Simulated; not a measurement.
# RbBr: geometry and frequencies at several levels

Aim: geometry and frequencies at several levels, for RbBr, with the cost of each level.

Computed with an electronic-structure code (the levels named in each step, unless a step's input says otherwise).

**Experimental background.**

From Liu, Meijer, Perez-Rios, Phys. Chem. Chem. Phys. 22 (2020) 24191, for the gas of BrRb: dipole moment 10.86 D.

The results are compared with them further down.

### Step 1. The starting structure

Bond lengths: Br1–Rb2 2.938 Å.

Structure file:

```xyz
2

Br    0.0000    0.0000    0.0000
Rb    0.0000    0.0000    2.9379
```

### Step 2. A rough first relaxation, PBE-D4/def2-SVP

Input file input.yaml:

```yaml
crystal:
  periodic: [false, false, false]
  atoms:
    - { symbol: Br, position_ang: [0.0, 0.0, 0.0] }
    - { symbol: Rb, position_ang: [0.0, 0.0, 2.93787] }
basis:
  gaussian: { orbitals: def2-SVP }
hamiltonian:
  xc: pbe
  dispersion: d4
relax:
  f_tol: 0.03
  max_steps: 200
```

The run is started by

```bash
$ dft run input.yaml --threads 1 --pin off --max-ram 2560MiB --backend cpu --events-out ev --progress --plain --runs-dir out
```

The program printed:

```text
Warning: RAYON_NUM_THREADS=1 ignored (pool sized by the plan → 1); use --threads N
The last accepted step is kept in <dir> (removed where the run ends without a failure and the disk answers)
Engine: dft, aarch64-unknown-linux-gnu
Functional definition: PBE
  parameter kappa = 0.804
  parameter beta = 0.06672455060314922
  exchange = pbe_x(kappa = kappa, mu = beta*pi^2/3)
  correlation = pbe_c(beta = beta)
615 factors; their error is unknown
mean field evaluation 1: about -70683.7760 eV, gradient 1.8e1 eV
mean field evaluation 2: about -70671.2921 eV, gradient 5.7e1 eV
mean field evaluation 4: about -70685.1215 eV, gradient 1.3e0 eV
mean field evaluation 8: about -70685.0756 eV, gradient 1.0e-2 eV
mean field -70685.07555324 eV, -2597.6286145164 hartree, gradient 1.3e-5 eV, S^2 0.000000; 0 other end points of the search recorded, 0 dependent functions left out
the calculation of the forces begins
reference -70685.07561100 eV, -2597.6286166390 hartree; 22, 22 occupied and 34, 34 virtual orbitals, 615 factors
relax step   1: F+E_penalty+E_count = -70685.09854336 eV  Δ(F+E_penalty+E_count) = +0.000e0 eV  max|allowed force component| = 2.817e-1 eV/Å  Δτ_max = 0.0000 Å  (24 SCF iters, accepted)
these checks for a lower state are left out or cut short: starts, cluster_reference, orbital_swaps, neighbouring_geometries, increment
615 factors; their error is unknown
mean field evaluation 16: about -70685.1340 eV, gradient 1.8e-3 eV
mean field -70685.08294773 eV, -2597.6288862592 hartree, gradient 2.8e-5 eV, S^2 0.000000; 0 other end points of the search recorded, 0 dependent functions left out
the calculation of the forces begins
reference -70685.08300612 eV, -2597.6288884048 hartree; 22, 22 occupied and 34, 34 virtual orbitals, 615 factors
relax step   2: F+E_penalty+E_count = -70685.10589049 eV  Δ(F+E_penalty+E_count) = -7.347e-3 eV  max|allowed force component| = 7.952e-2 eV/Å  Δτ_max = 0.0206 Å  (24 SCF iters, accepted)
these checks for a lower state are left out or cut short: starts, cluster_reference, orbital_swaps, neighbouring_geometries, increment
615 factors; their error is unknown
mean field -70685.08366523 eV, -2597.6289126266 hartree, gradient 2.7e-5 eV, S^2 0.000000; 0 other end points of the search recorded, 0 dependent functions left out
the calculation of the forces begins
reference -70685.08372385 eV, -2597.6289147809 hartree; 22, 22 occupied and 34, 34 virtual orbitals, 615 factors
relax step   3: F+E_penalty+E_count = -70685.10658935 eV  Δ(F+E_penalty+E_count) = -6.989e-4 eV  max|allowed force component| = 7.326e-3 eV/Å  Δτ_max = 0.0081 Å  (24 SCF iters, accepted)
615 factors; their error is unknown
mean field evaluation 32: about -70685.1293 eV, gradient 1.3e0 eV
mean field -70685.08366523 eV, -2597.6289126266 hartree, gradient 2.7e-5 eV, S^2 0.000000; 1 other end points of the search recorded, 0 dependent functions left out
the calculation of the forces begins
reference -70685.08372385 eV, -2597.6289147809 hartree; 22, 22 occupied and 34, 34 virtual orbitals, 615 factors
Total energy: -70685.10664797 eV, -2597.6297572269 hartree
Atom 0 at     0.000000     0.000000    -0.028710 Å, force     0.000000    -0.000000    -0.007326 eV/Å
Atom 1 at    -0.000000    -0.000000     2.966580 Å, force    -0.000000    -0.000000     0.007326 eV/Å
Dipole moment:     0.000000    -0.000000     2.185271 e Å
```

Run time: 6.2 s. Hardware: 1 thread of Arm Neoverse V1, shared host; peak memory 0.1 GiB.

The steps of the relaxation:

| step | E - E(step 1) (eV) | largest force component (eV/Å) |
| --- | --- | --- |
| 1 | 0.0000 | 0.2817 |
| 2 | -0.0073 | 0.0795 |
| 3 | -0.0080 | 0.0073 |

Step 1 is the start.

Before: Bond lengths: Br1–Rb2 2.938 Å.

After: Bond lengths: Br1–Rb2 2.995 Å.

### Step 3. Relaxation, HF/def2-SVP

Input file input.yaml:

```yaml
crystal:
  periodic: [false, false, false]
  atoms:
    - { symbol: Br, position_ang: [0.0, 0.0, -0.02870953] }
    - { symbol: Rb, position_ang: [0.0, 0.0, 2.96657953] }
basis:
  gaussian: { orbitals: def2-SVP }
hamiltonian:
  xc: hf
relax:
  f_tol: 0.002
  max_steps: 150
```

The run is started by

```bash
$ dft run input.yaml --threads 1 --pin off --max-ram 2560MiB --backend cpu --events-out ev --progress --plain --runs-dir out
```

The program printed:

```text
Warning: RAYON_NUM_THREADS=1 ignored (pool sized by the plan → 1); use --threads N
[... 2 set-up lines as earlier in the session ...]
Functional definition: HF
  exchange = exact_x
  correlation = 0
580 factors; integrals over basis functions are off by at most 3.8e-4 eV
mean field evaluation 1: about -70639.6961 eV, gradient 1.5e1 eV
mean field evaluation 2: about -70639.7311 eV, gradient 1.5e1 eV
mean field evaluation 4: about -70640.5691 eV, gradient 9.0e-1 eV
mean field evaluation 8: about -70640.5738 eV, gradient 2.2e-3 eV
mean field -70640.57375951 eV, -2595.9932037614 hartree, gradient 4.7e-5 eV, S^2 0.000000; 0 other end points of the search recorded, 0 dependent functions left out
the calculation of the forces begins
reference -70640.57375951 eV, -2595.9932037614 hartree; 22, 22 occupied and 34, 34 virtual orbitals, 580 factors
relax step   1: F+E_penalty+E_count = -70640.57375951 eV  Δ(F+E_penalty+E_count) = +0.000e0 eV  max|allowed force component| = 2.959e-1 eV/Å  Δτ_max = 0.0000 Å  (31 SCF iters, accepted)
these checks for a lower state are left out or cut short: starts, cluster_reference, orbital_swaps, neighbouring_geometries, increment
580 factors; integrals over basis functions are off by at most 4.0e-4 eV
mean field evaluation 16: about -70640.5820 eV, gradient 1.2e-5 eV
mean field -70640.58199721 eV, -2595.9935064912 hartree, gradient 4.6e-5 eV, S^2 0.000000; 0 other end points of the search recorded, 0 dependent functions left out
the calculation of the forces begins
reference -70640.58199721 eV, -2595.9935064912 hartree; 22, 22 occupied and 34, 34 virtual orbitals, 580 factors
relax step   2: F+E_penalty+E_count = -70640.58199721 eV  Δ(F+E_penalty+E_count) = -8.238e-3 eV  max|allowed force component| = 8.940e-2 eV/Å  Δτ_max = 0.0216 Å  (25 SCF iters, accepted)
these checks for a lower state are left out or cut short: starts, cluster_reference, orbital_swaps, neighbouring_geometries, increment
580 factors; integrals over basis functions are off by at most 4.0e-4 eV
mean field -70640.58290716 eV, -2595.9935399314 hartree, gradient 2.4e-5 eV, S^2 0.000000; 0 other end points of the search recorded, 0 dependent functions left out
the calculation of the forces begins
reference -70640.58290716 eV, -2595.9935399314 hartree; 22, 22 occupied and 34, 34 virtual orbitals, 580 factors
relax step   3: F+E_penalty+E_count = -70640.58290716 eV  Δ(F+E_penalty+E_count) = -9.100e-4 eV  max|allowed force component| = 8.532e-3 eV/Å  Δτ_max = 0.0094 Å  (25 SCF iters, accepted)
these checks for a lower state are left out or cut short: starts, cluster_reference, orbital_swaps, neighbouring_geometries, increment
580 factors; integrals over basis functions are off by at most 4.0e-4 eV
mean field evaluation 32: about -70640.5829 eV, gradient 1.5e-5 eV
mean field -70640.58291587 eV, -2595.9935402514 hartree, gradient 1.5e-5 eV, S^2 0.000000; 0 other end points of the search recorded, 0 dependent functions left out
the calculation of the forces begins
reference -70640.58291587 eV, -2595.9935402514 hartree; 22, 22 occupied and 34, 34 virtual orbitals, 580 factors
relax step   4: F+E_penalty+E_count = -70640.58291587 eV  Δ(F+E_penalty+E_count) = -8.707e-6 eV  max|allowed force component| = 1.357e-5 eV/Å  Δτ_max = 0.0010 Å  (23 SCF iters, accepted)
580 factors; integrals over basis functions are off by at most 4.0e-4 eV
mean field -70640.58291587 eV, -2595.9935402514 hartree, gradient 1.5e-5 eV, S^2 0.000000; 1 other end points of the search recorded, 0 dependent functions left out
the calculation of the forces begins
reference -70640.58291587 eV, -2595.9935402514 hartree; 22, 22 occupied and 34, 34 virtual orbitals, 580 factors
Total energy: -70640.58291587 eV, -2595.9935402514 hartree
Atom 0 at    -0.000000     0.000000    -0.060747 Å, force    -0.000000     0.000000    -0.000014 eV/Å
Atom 1 at     0.000000    -0.000000     2.998617 Å, force     0.000000    -0.000000     0.000014 eV/Å
Dipole moment:    -0.000000     0.000000     2.491932 e Å
```

It took 3.1 s on 1 thread of Arm Neoverse V1, shared host; peak memory 0.095 GiB.

Relaxation path:

```csv
step,E - E(step 1) (eV),largest force component (eV/Å)
1,0.0000,0.2959
2,-0.0082,0.0894
3,-0.0091,0.0085
4,-0.0092,0.0000
```

Step 1 is the start.

Before: Bond lengths: Br1–Rb2 2.995 Å.

After: Bond lengths: Br1–Rb2 3.059 Å.

### Step 4. Frequencies, HF/def2-SVP

Input file input.yaml:

```yaml
crystal:
  periodic: [false, false, false]
  atoms:
    - { symbol: Br, position_ang: [0.0, 0.0, -0.06074701] }
    - { symbol: Rb, position_ang: [0.0, 0.0, 2.99861701] }
basis:
  gaussian: { orbitals: def2-SVP }
hamiltonian:
  xc: hf
phonons: {}
```

The run is started by

```bash
$ dft run input.yaml --threads 1 --pin off --max-ram 2560MiB --backend cpu --events-out ev --progress --plain --runs-dir out
```

The program printed:

```text
Warning: RAYON_NUM_THREADS=1 ignored (pool sized by the plan → 1); use --threads N
[... 4 set-up lines as earlier in the session ...]
578 factors; integrals over basis functions are off by at most 4.2e-4 eV
mean field evaluation 1: about -70639.7108 eV, gradient 1.5e1 eV
mean field evaluation 2: about -70639.7414 eV, gradient 1.5e1 eV
mean field evaluation 4: about -70640.5780 eV, gradient 9.0e-1 eV
mean field evaluation 8: about -70640.5829 eV, gradient 2.1e-3 eV
mean field -70640.58290576 eV, -2595.9935398798 hartree, gradient 4.6e-5 eV, S^2 0.000000; 0 other end points of the search recorded, 0 dependent functions left out
the calculation of the forces begins
reference -70640.58290576 eV, -2595.9935398798 hartree; 22, 22 occupied and 34, 34 virtual orbitals, 578 factors
these checks for a lower state are left out or cut short: stability, starts, cluster_reference, orbital_swaps, neighbouring_geometries, increment
578 factors; integrals over basis functions are off by at most 4.2e-4 eV
mean field evaluation 16: about -70640.5829 eV, gradient 1.9e-6 eV
mean field -70640.58290576 eV, -2595.9935398798 hartree, gradient 6.6e-7 eV, S^2 0.000000; 0 other end points of the search recorded, 0 dependent functions left out
the calculation of the forces begins
reference -70640.58290576 eV, -2595.9935398798 hartree; 22, 22 occupied and 34, 34 virtual orbitals, 578 factors
these checks for a lower state are left out or cut short: stability, starts, cluster_reference, orbital_swaps, neighbouring_geometries, increment
578 factors; integrals over basis functions are off by at most 4.2e-4 eV
mean field -70640.58290576 eV, -2595.9935398798 hartree, gradient 6.6e-7 eV, S^2 0.000000; 0 other end points of the search recorded, 0 dependent functions left out
the calculation of the forces begins
reference -70640.58290576 eV, -2595.9935398798 hartree; 22, 22 occupied and 34, 34 virtual orbitals, 578 factors
these checks for a lower state are left out or cut short: stability, starts, cluster_reference, orbital_swaps, neighbouring_geometries, increment
578 factors; integrals over basis functions are off by at most 4.2e-4 eV
mean field evaluation 32: about -70640.5829 eV, gradient 6.6e-7 eV
mean field -70640.58290576 eV, -2595.9935398798 hartree, gradient 6.6e-7 eV, S^2 0.000000; 0 other end points of the search recorded, 0 dependent functions left out
the calculation of the forces begins
reference -70640.58290576 eV, -2595.9935398798 hartree; 22, 22 occupied and 34, 34 virtual orbitals, 578 factors
these checks for a lower state are left out or cut short: stability, starts, cluster_reference, orbital_swaps, neighbouring_geometries, increment
578 factors; integrals over basis functions are off by at most 4.2e-4 eV
mean field -70640.58290576 eV, -2595.9935398798 hartree, gradient 6.6e-7 eV, S^2 0.000000; 0 other end points of the search recorded, 0 dependent functions left out
the calculation of the forces begins
reference -70640.58290576 eV, -2595.9935398798 hartree; 22, 22 occupied and 34, 34 virtual orbitals, 578 factors
these checks for a lower state are left out or cut short: stability, starts, cluster_reference, orbital_swaps, neighbouring_geometries, increment
578 factors; integrals over basis functions are off by at most 4.2e-4 eV
mean field -70640.58289266 eV, -2595.9935393985 hartree, gradient 2.9e-6 eV, S^2 0.000000; 0 other end points of the search recorded, 0 dependent functions left out
the calculation of the forces begins
reference -70640.58289266 eV, -2595.9935393985 hartree; 22, 22 occupied and 34, 34 virtual orbitals, 578 factors
these checks for a lower state are left out or cut short: stability, starts, cluster_reference, orbital_swaps, neighbouring_geometries, increment
578 factors; integrals over basis functions are off by at most 4.1e-4 eV
mean field -70640.58289287 eV, -2595.9935394063 hartree, gradient 2.7e-6 eV, S^2 0.000000; 0 other end points of the search recorded, 0 dependent functions left out
the calculation of the forces begins
reference -70640.58289287 eV, -2595.9935394063 hartree; 22, 22 occupied and 34, 34 virtual orbitals, 578 factors
these checks for a lower state are left out or cut short: stability, starts, cluster_reference, orbital_swaps, neighbouring_geometries, increment
578 factors; integrals over basis functions are off by at most 4.2e-4 eV
mean field -70640.58290576 eV, -2595.9935398798 hartree, gradient 6.6e-7 eV, S^2 0.000000; 0 other end points of the search recorded, 0 dependent functions left out
the calculation of the forces begins
reference -70640.58290576 eV, -2595.9935398798 hartree; 22, 22 occupied and 34, 34 virtual orbitals, 578 factors
these checks for a lower state are left out or cut short: stability, starts, cluster_reference, orbital_swaps, neighbouring_geometries, increment
578 factors; integrals over basis functions are off by at most 4.2e-4 eV
mean field evaluation 64: about -70640.5829 eV, gradient 7.4e-5 eV
mean field -70640.58290576 eV, -2595.9935398798 hartree, gradient 6.6e-7 eV, S^2 0.000000; 0 other end points of the search recorded, 0 dependent functions left out
the calculation of the forces begins
reference -70640.58290576 eV, -2595.9935398798 hartree; 22, 22 occupied and 34, 34 virtual orbitals, 578 factors
these checks for a lower state are left out or cut short: stability, starts, cluster_reference, orbital_swaps, neighbouring_geometries, increment
578 factors; integrals over basis functions are off by at most 4.2e-4 eV
mean field -70640.58290576 eV, -2595.9935398798 hartree, gradient 6.6e-7 eV, S^2 0.000000; 0 other end points of the search recorded, 0 dependent functions left out
the calculation of the forces begins
reference -70640.58290576 eV, -2595.9935398798 hartree; 22, 22 occupied and 34, 34 virtual orbitals, 578 factors
these checks for a lower state are left out or cut short: stability, starts, cluster_reference, orbital_swaps, neighbouring_geometries, increment
578 factors; integrals over basis functions are off by at most 4.2e-4 eV
mean field -70640.58290576 eV, -2595.9935398798 hartree, gradient 6.6e-7 eV, S^2 0.000000; 0 other end points of the search recorded, 0 dependent functions left out
the calculation of the forces begins
reference -70640.58290576 eV, -2595.9935398798 hartree; 22, 22 occupied and 34, 34 virtual orbitals, 578 factors
these checks for a lower state are left out or cut short: stability, starts, cluster_reference, orbital_swaps, neighbouring_geometries, increment
578 factors; integrals over basis functions are off by at most 4.1e-4 eV
mean field -70640.58289287 eV, -2595.9935394063 hartree, gradient 2.7e-6 eV, S^2 0.000000; 0 other end points of the search recorded, 0 dependent functions left out
the calculation of the forces begins
reference -70640.58289287 eV, -2595.9935394063 hartree; 22, 22 occupied and 34, 34 virtual orbitals, 578 factors
these checks for a lower state are left out or cut short: stability, starts, cluster_reference, orbital_swaps, neighbouring_geometries, increment
578 factors; integrals over basis functions are off by at most 4.2e-4 eV
mean field -70640.58289266 eV, -2595.9935393985 hartree, gradient 2.9e-6 eV, S^2 0.000000; 0 other end points of the search recorded, 0 dependent functions left out
the calculation of the forces begins
reference -70640.58289266 eV, -2595.9935393985 hartree; 22, 22 occupied and 34, 34 virtual orbitals, 578 factors
Total energy: -70640.58290576 eV, -2595.9935398798 hartree
Atom 0 at     0.000000     0.000000    -0.060747 Å, force    -0.000000     0.000000    -0.000030 eV/Å
Atom 1 at     0.000000     0.000000     2.998617 Å, force     0.000000    -0.000000     0.000030 eV/Å
Dipole moment:     0.000000    -0.000000     2.491932 e Å
Vibrations: 165.48 cm⁻¹, zero-point energy 0.010258 eV
```

Run time: 6.6 s. Hardware: 1 thread of Arm Neoverse V1, shared host; peak memory 0.095 GiB.

Harmonic frequencies (cm⁻¹; negative: imaginary): 165.

### Step 5. Relaxation, LDA/def2-SVP

Input file input.yaml:

```yaml
crystal:
  periodic: [false, false, false]
  atoms:
    - { symbol: Br, position_ang: [0.0, 0.0, -0.02870953] }
    - { symbol: Rb, position_ang: [0.0, 0.0, 2.96657953] }
basis:
  gaussian: { orbitals: def2-SVP }
hamiltonian:
  xc: lda
relax:
  f_tol: 0.002
  max_steps: 150
```

The run is started by

```bash
$ dft run input.yaml --threads 1 --pin off --max-ram 2560MiB --backend cpu --events-out ev --progress --plain --runs-dir out
```

The program printed:

```text
Warning: RAYON_NUM_THREADS=1 ignored (pool sized by the plan → 1); use --threads N
[... 2 set-up lines as earlier in the session ...]
Functional definition: SPW92
  exchange = slater_x
  correlation = pw_c
615 factors; their error is unknown
mean field evaluation 1: about -70594.7293 eV, gradient 1.9e1 eV
mean field evaluation 2: about -70583.0195 eV, gradient 5.6e1 eV
mean field evaluation 4: about -70596.1265 eV, gradient 1.2e0 eV
mean field evaluation 8: about -70596.0798 eV, gradient 1.2e-2 eV
mean field -70596.07975849 eV, -2594.3580793829 hartree, gradient 4.0e-5 eV, S^2 0.000000; 0 other end points of the search recorded, 0 dependent functions left out
the calculation of the forces begins
reference -70596.07981643 eV, -2594.3580815122 hartree; 22, 22 occupied and 34, 34 virtual orbitals, 615 factors
relax step   1: F+E_penalty+E_count = -70596.07975849 eV  Δ(F+E_penalty+E_count) = +0.000e0 eV  max|allowed force component| = 2.679e-1 eV/Å  Δτ_max = 0.0000 Å  (24 SCF iters, accepted)
these checks for a lower state are left out or cut short: starts, cluster_reference, orbital_swaps, neighbouring_geometries, increment
615 factors; their error is unknown
mean field evaluation 16: about -70596.1378 eV, gradient 2.5e-3 eV
mean field -70596.08701288 eV, -2594.3583459771 hartree, gradient 3.3e-5 eV, S^2 0.000000; 0 other end points of the search recorded, 0 dependent functions left out
the calculation of the forces begins
reference -70596.08707038 eV, -2594.3583480899 hartree; 22, 22 occupied and 34, 34 virtual orbitals, 615 factors
relax step   2: F+E_penalty+E_count = -70596.08701288 eV  Δ(F+E_penalty+E_count) = -7.254e-3 eV  max|allowed force component| = 9.848e-2 eV/Å  Δτ_max = 0.0196 Å  (23 SCF iters, accepted)
these checks for a lower state are left out or cut short: starts, cluster_reference, orbital_swaps, neighbouring_geometries, increment
615 factors; their error is unknown
mean field -70596.08802338 eV, -2594.3583831123 hartree, gradient 3.4e-5 eV, S^2 0.000000; 0 other end points of the search recorded, 0 dependent functions left out
the calculation of the forces begins
reference -70596.08808059 eV, -2594.3583852145 hartree; 22, 22 occupied and 34, 34 virtual orbitals, 615 factors
relax step   3: F+E_penalty+E_count = -70596.08802338 eV  Δ(F+E_penalty+E_count) = -1.011e-3 eV  max|allowed force component| = 1.123e-2 eV/Å  Δτ_max = 0.0114 Å  (24 SCF iters, accepted)
these checks for a lower state are left out or cut short: starts, cluster_reference, orbital_swaps, neighbouring_geometries, increment
615 factors; their error is unknown
mean field -70596.08803573 eV, -2594.3583835661 hartree, gradient 2.7e-5 eV, S^2 0.000000; 0 other end points of the search recorded, 0 dependent functions left out
the calculation of the forces begins
reference -70596.08809297 eV, -2594.3583856696 hartree; 22, 22 occupied and 34, 34 virtual orbitals, 615 factors
relax step   4: F+E_penalty+E_count = -70596.08803573 eV  Δ(F+E_penalty+E_count) = -1.235e-5 eV  max|allowed force component| = 1.634e-3 eV/Å  Δτ_max = 0.0013 Å  (17 SCF iters, accepted)
615 factors; their error is unknown
mean field evaluation 32: about -70596.1389 eV, gradient 4.6e-2 eV
mean field -70596.08803573 eV, -2594.3583835661 hartree, gradient 2.7e-5 eV, S^2 0.000000; 1 other end points of the search recorded, 0 dependent functions left out
the calculation of the forces begins
reference -70596.08809297 eV, -2594.3583856696 hartree; 22, 22 occupied and 34, 34 virtual orbitals, 615 factors
Total energy: -70596.08809297 eV, -2594.3583856696 hartree
Atom 0 at    -0.000000    -0.000000     0.000987 Å, force     0.000000     0.000000     0.001634 eV/Å
Atom 1 at     0.000000     0.000000     2.936883 Å, force    -0.000000    -0.000000    -0.001634 eV/Å
Dipole moment:    -0.000000    -0.000000     2.115976 e Å
```

It took 4.4 s on 1 thread of Arm Neoverse V1, shared host; peak memory 0.1 GiB.

The steps of the relaxation:

| step | energy from step 1 (eV) | largest force component (eV/Å) |
| --- | --- | --- |
| 1 | 0.0000 | 0.2679 |
| 2 | -0.0073 | 0.0985 |
| 3 | -0.0083 | 0.0112 |
| 4 | -0.0083 | 0.0016 |

Step 1 is the start.

Before: Bond lengths: Br1–Rb2 2.995 Å.

After: Bond lengths: Br1–Rb2 2.936 Å.

(Part 1 of 2 ends here.)
